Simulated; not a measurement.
# CH6GeO3: single points with varied inputs, part 2 of 2

Gaussian basis; the settings change from run to run. The steps go on from the part before.

### 8 PBE0-DH/aug-cc-pVTZ

Options: density fitting with cc-pVTZ-jkfit.

Contents of in.yaml:

```yaml
crystal:
  periodic: [false, false, false]
  atoms:
    - {symbol: C, position_ang: [-0.876496, 1.179828, 0.987364]}
    - {symbol: O, position_ang: [-0.278151, 0.817237, -0.237924]}
    - {symbol: Ge, position_ang: [0.804607, -0.579215, -0.316766]}
    - {symbol: O, position_ang: [1.275490, -0.611012, -2.013306]}
    - {symbol: O, position_ang: [-0.032558, -2.078222, 0.081810]}
    - {symbol: H, position_ang: [-1.473410, 2.078096, 0.816941]}
    - {symbol: H, position_ang: [-1.536366, 0.392102, 1.367598]}
    - {symbol: H, position_ang: [-0.129841, 1.408878, 1.758245]}
    - {symbol: H, position_ang: [1.971937, -0.475701, 0.665360]}
    - {symbol: H, position_ang: [0.961150, 0.176020, -2.467098]}
    - {symbol: H, position_ang: [-0.621062, -2.364910, -0.621624]}
basis:
  gaussian: {orbitals: aug-cc-pVTZ, fitting: {mean_field: cc-pVTZ-jkfit}}
hamiltonian: {xc: {name: PBE0-DH}}
output: {forces: true}
```

Launch:

```
> dft run in.yaml --threads 4 --pin off --events-out ev --progress --plain --max-ram 10444MiB
```

Output:

```text
Functional definition: PBE0-DH
  name "PBE0-DH"
  cite "Brémond & Adamo, J. Chem. Phys. 135, 024106 (2011) doi:10.1063/1.3604569"
  cite "Perdew, Burke & Ernzerhof, Phys. Rev. Lett. 77, 3865 (1996) doi:10.1103/PhysRevLett.77.3865"
  parameter a = 1/2
  parameter c = 1/8
  exchange = (1 - a)*pbe_x + a*exact_x
  correlation = (1 - c)*pbe_c + c*(mp2_os + mp2_ss)
703 factors; integrals over basis functions are off by at most 7.2e-1 eV
mean field evaluation 1: about -63768.2413 eV, gradient 7.6e1 eV
mean field evaluation 2: about -63768.2428 eV, gradient 7.6e1 eV
mean field evaluation 4: about -63777.5556 eV, gradient 5.6e0 eV
mean field evaluation 8: about -63777.6112 eV, gradient 3.9e-2 eV
mean field evaluation 16: about -63777.6113 eV, gradient 1.9e-5 eV
mean field -63777.61130211 eV, -2343.7839853349 hartree, gradient 4.0e-6 eV, S^2 0.000000; 0 other end points of the search recorded, 0 dependent functions left out
13 core orbitals not correlated: weight in the atoms' cores, before any rotation towards them, 1.000 or more for the frozen orbitals, at most 0.000 for the correlated occupied ones
reference -63777.61133172 eV, -2343.7839864231 hartree; 21, 21 occupied and 347, 347 virtual orbitals, 703 factors
second order -37.57205198 eV of doubles, -0.00000000 eV of singles
the calculation of the forces begins
Total energy: -63782.30783822 eV, -2343.9565798535 hartree
Atom 0 at    -0.876496     1.179828     0.987364 Å, force    -0.028653     0.026720     0.041964 eV/Å
Atom 1 at    -0.278151     0.817237    -0.237924 Å, force     0.150146    -0.236351     0.124269 eV/Å
Atom 2 at     0.804607    -0.579215    -0.316766 Å, force    -0.145599     0.018050    -0.094229 eV/Å
Atom 3 at     1.275490    -0.611012    -2.013306 Å, force    -0.172000     0.232804     0.201833 eV/Å
Atom 4 at    -0.032558    -2.078222     0.081810 Å, force    -0.021867     0.199651    -0.297566 eV/Å
Atom 5 at    -1.473410     2.078096     0.816941 Å, force     0.092539    -0.138052     0.017312 eV/Å
Atom 6 at    -1.536366     0.392102     1.367598 Å, force     0.102846     0.106061    -0.071898 eV/Å
Atom 7 at    -0.129841     1.408878     1.758245 Å, force    -0.094516    -0.041269    -0.129320 eV/Å
Atom 8 at     1.971937    -0.475701     0.665360 Å, force    -0.135213    -0.005406    -0.121971 eV/Å
Atom 9 at     0.961150     0.176020    -2.467098 Å, force     0.090830    -0.228502     0.117402 eV/Å
Atom 10 at    -0.621062    -2.364910    -0.621624 Å, force     0.161488     0.066294     0.212205 eV/Å
Dipole moment:    -0.168279     0.259905     0.088005 e Å
```

Wall time 31 s (4 threads of Arm Neoverse V1, shared host); peak memory 1.1 GiB.

Largest force 0.359 eV/Å, dipole 1.55 D.

### 9 B97M-V/6-31G*

Set apart from the defaults: charge +1, multiplicity 2, atoms shaken by 0.03 Å, a grid of angular degree 47, finite nuclei, high accuracy.

Contents of in.yaml:

```yaml
crystal:
  periodic: [false, false, false]
  atoms:
    - {symbol: C, position_ang: [-0.900143, 1.187870, 0.987048]}
    - {symbol: O, position_ang: [-0.237519, 0.877822, -0.253275]}
    - {symbol: Ge, position_ang: [0.777259, -0.552953, -0.336983]}
    - {symbol: O, position_ang: [1.236086, -0.656976, -2.047907]}
    - {symbol: O, position_ang: [-0.079512, -2.109476, 0.082690]}
    - {symbol: H, position_ang: [-1.480393, 2.094427, 0.798187]}
    - {symbol: H, position_ang: [-1.549786, 0.369056, 1.343723]}
    - {symbol: H, position_ang: [-0.116045, 1.439051, 1.757959]}
    - {symbol: H, position_ang: [2.022780, -0.459818, 0.662336]}
    - {symbol: H, position_ang: [0.989085, 0.141358, -2.513867]}
    - {symbol: H, position_ang: [-0.619072, -2.326497, -0.671826]}
basis:
  gaussian: {orbitals: "6-31G*", final_grid: {core_spheres: 20, valence_spheres: 16, degree: 47}, nuclear_model: gaussian}
total_charge: 1
magnetization: {spin_polarized: true, initial_magnetization: 1}
hamiltonian: {xc: {name: B97M-V}}
accuracy: high
output: {forces: true}
```

Same command.

Output:

```text
Functional definition: B97M-V
  name "B97M-V"
  cite "Mardirossian & Head-Gordon, J. Chem. Phys. 142, 074111 (2015) doi:10.1063/1.4907719"
  cite "Becke, J. Chem. Phys. 107, 8554 (1997) doi:10.1063/1.475007"
  cite "Vydrov & Van Voorhis, J. Chem. Phys. 133, 244103 (2010) doi:10.1063/1.3521275"
  # Of w^i u^j: cxij and so on, Table III.
  parameter cx00 = 1.000
  parameter cx01 = 1.308
  parameter cx02 = 1.901
  parameter cx10 = 0.416
  parameter cx11 = 3.070
  parameter css00 = 1.000
  parameter css02 = -1.855
  parameter css10 = -5.668
  parameter css32 = -20.497
  parameter css42 = -20.364
  parameter cos00 = 1.000
  parameter cos01 = 1.573
  parameter cos03 = -6.298
  parameter cos10 = 2.535
  parameter cos32 = -6.427
  parameter b = 6.0
  parameter c = 0.01
  gx(w, u) = cx00 + cx01*u + cx02*u^2 + (cx10 + cx11*u)*w
  gss(w, u) = css00 + css02*u^2 + css10*w + (css32*w^3 + css42*w^4)*u^2
  gos(w, u) = cos00 + cos01*u + cos03*u^3 + cos10*w + cos32*w^3*u^2
  exchange = spin_sum(e_x_unif_s*gx(b97_w, b97_u_x))
  correlation = spin_sum(e_c_pw_mod_same_spin*gss(b97_w, b97_u_same))
      + integral(e_c_pw_mod_opposite_spin*gos(b97_w_opposite, b97_u_opposite)) + vv10(b, c)
2314 factors; integrals over basis functions are off by at most 8.4e-9 eV
mean field evaluation 1: about -63738.8187 eV, gradient 7.9e1 eV
mean field evaluation 2: about -63617.2844 eV, gradient 1.7e2 eV
mean field evaluation 4: about -63755.8981 eV, gradient 4.5e1 eV
mean field evaluation 8: about -63763.2178 eV, gradient 1.4e1 eV
mean field evaluation 16: about -63764.3868 eV, gradient 1.6e-1 eV
mean field evaluation 32: about -63764.4296 eV, gradient 2.5e-8 eV
mean field evaluation 64: about -63764.4109 eV, gradient 5.4e-2 eV
mean field -63764.42960325 eV, -2343.2995668367 hartree, gradient 2.5e-8 eV, S^2 0.754413; 8 other end points of the search recorded, 0 dependent functions left out
the calculation of the forces begins
reference -63764.42960961 eV, -2343.2995670704 hartree; 34, 33 occupied and 73, 74 virtual orbitals, 2314 factors
Total energy: -63764.42960961 eV, -2343.2995670704 hartree
Atom 0 at    -0.900143     1.187870     0.987048 Å, force     0.111755     0.491041    -0.295060 eV/Å
Atom 1 at    -0.237519     0.877822    -0.253275 Å, force    -1.142066     1.252163     1.432011 eV/Å
Atom 2 at     0.777259    -0.552953    -0.336983 Å, force     1.509568    -2.461548     0.073275 eV/Å
Atom 3 at     1.236086    -0.656976    -2.047907 Å, force     0.096815    -0.618818     0.850692 eV/Å
Atom 4 at    -0.079512    -2.109476     0.082690 Å, force     0.998486     1.570385     0.500025 eV/Å
Atom 5 at    -1.480393     2.094427     0.798187 Å, force     0.161971    -0.106471     0.066333 eV/Å
Atom 6 at    -1.549786     0.369056     1.343723 Å, force     0.489525     0.039194    -0.116067 eV/Å
Atom 7 at    -0.116045     1.439051     1.757959 Å, force    -0.602826    -0.253894    -0.472652 eV/Å
Atom 8 at     2.022780    -0.459818     0.662336 Å, force    -0.742353     0.085279    -0.558319 eV/Å
Atom 9 at     0.989085     0.141358    -2.513867 Å, force    -0.157529     0.637512    -0.637354 eV/Å
Atom 10 at    -0.619072    -2.326497    -0.671826 Å, force    -0.723345    -0.634844    -0.842884 eV/Å
Dipole moment:    -0.392497     0.588033     0.275782 e Å
```

Run time: 74 s. Hardware: 4 threads of Arm Neoverse V1, shared host.

Largest force 2.888 eV/Å, ⟨S²⟩ 0.754.

### 10 HSE06/aug-cc-pVDZ

Options: coordinates scaled by 0.96, a grid of angular degree 11, high accuracy.

Contents of in.yaml:

```yaml
crystal:
  periodic: [false, false, false]
  atoms:
    - {symbol: C, position_ang: [-0.841436, 1.132635, 0.947870]}
    - {symbol: O, position_ang: [-0.267025, 0.784547, -0.228407]}
    - {symbol: Ge, position_ang: [0.772422, -0.556046, -0.304095]}
    - {symbol: O, position_ang: [1.224470, -0.586571, -1.932774]}
    - {symbol: O, position_ang: [-0.031256, -1.995093, 0.078537]}
    - {symbol: H, position_ang: [-1.414474, 1.994972, 0.784263]}
    - {symbol: H, position_ang: [-1.474911, 0.376418, 1.312894]}
    - {symbol: H, position_ang: [-0.124648, 1.352523, 1.687916]}
    - {symbol: H, position_ang: [1.893059, -0.456673, 0.638745]}
    - {symbol: H, position_ang: [0.922704, 0.168980, -2.368414]}
    - {symbol: H, position_ang: [-0.596219, -2.270314, -0.596759]}
basis:
  gaussian: {orbitals: aug-cc-pVDZ, final_grid: {core_spheres: 5, valence_spheres: 4, degree: 11}}
hamiltonian: {xc: {name: HSE06}}
accuracy: high
```

Launched as before.

Output:

```text
Functional definition: HSE06
  name "HSE06"
  cite "Heyd, Scuseria & Ernzerhof, J. Chem. Phys. 118, 8207 (2003) doi:10.1063/1.1564060"
  cite "Krukau, Vydrov, Izmaylov & Scuseria, J. Chem. Phys. 125, 224106 (2006) doi:10.1063/1.2404663"
  cite "Heyd & Scuseria, J. Chem. Phys. 120, 7274 (2004) doi:10.1063/1.1668634"
  cite "Ernzerhof & Perdew, J. Chem. Phys. 109, 3313 (1998) doi:10.1063/1.476928"
  cite "Perdew, Burke & Ernzerhof, Phys. Rev. Lett. 77, 3865 (1996) doi:10.1103/PhysRevLett.77.3865"
  parent pbe
  parameter a = 0.25
  parameter omega = 0.11/bohr
  # The whole range is PBE's own exchange, as in plane waves. The composition of these papers is wPBEh.
  exchange = pbe_x - a*pbe_x_sr(omega) + a*exact_x_sr(omega)
  correlation = pbe_c
3636 factors; integrals over basis functions are off by at most 4.4e-9 eV
163 factors; integrals over basis functions are off by at most 1.3e-9 eV
mean field evaluation 1: about -63765.7875 eV, gradient 8.8e1 eV
mean field evaluation 2: about -63743.6813 eV, gradient 1.4e2 eV
mean field evaluation 4: about -63779.7665 eV, gradient 5.6e0 eV
mean field evaluation 8: about -63780.0148 eV, gradient 4.3e-1 eV
mean field evaluation 16: about -63780.0152 eV, gradient 1.8e-4 eV
mean field -63780.01517321 eV, -2343.8723259683 hartree, gradient 3.2e-8 eV, S^2 0.000000; 0 other end points of the search recorded, 0 dependent functions left out
reference -63780.01518692 eV, -2343.8723264724 hartree; 34, 34 occupied and 148, 148 virtual orbitals, 3636 factors
Total energy: -63780.01518692 eV, -2343.8723264724 hartree
```

Wall time 8.5 s (4 threads of Arm Neoverse V1, shared host); peak memory 1.1 GiB.

### 11 All runs side by side

```csv
level,charge,multiplicity,geometry,functions,energy (eV),time
B2GP-PLYP/ANO-RCC-VTZP,0,3,shaken,247,-64370.885,2.1 min
B3LYP/def2-mTZVP,0,1,relaxed,145,-63800.098,2.6 s
r2SCAN50/def2-mTZVP,0,1,relaxed,145,-63791.524,3.7 s
revPBE/def2-TZVPP,1,2,shaken,256,-63782.467,21 s
HF/def2-mTZVP,0,1,relaxed,145,-63714.811,1.7 s
SVWN5/cc-pVDZ,0,1,shaken,113,-63646.304,4.3 s
PBE0-DH/aug-cc-pVTZ,0,1,relaxed,381,-63782.308,31 s
B97M-V/6-31G*,1,2,shaken,107,-63764.430,74 s
HSE06/aug-cc-pVDZ,0,1,scaled,182,-63780.015,8.5 s
```

### 12 What came out

What follows sums up all 2 parts.

```
                                         quantity                            value
                                             runs                                9
                                         quickest             HF/def2-mTZVP, 1.7 s
                                          slowest  B2GP-PLYP/ANO-RCC-VTZP, 2.1 min
spread of total energies, same state and geometry                          85.3 eV
                  dipole, same state and geometry                   1.55 to 1.68 D
```

**Reading.** Run time spans a factor of 72, from HF/def2-mTZVP to B2GP-PLYP/ANO-RCC-VTZP. The jobs differ in tasks and options as well as level. Total energies at one charge and spin differ by 85 eV between levels, so only differences within one level mean anything. At the PBE0-D4/def2-TZVP geometry and in the same state, runs without warnings or point charges leave forces up to 1.00 eV/Å (HF/def2-mTZVP), against 18.2 eV/Å where the atoms were moved. At that geometry and state the dipole changes by 9 % between the lowest and highest value.
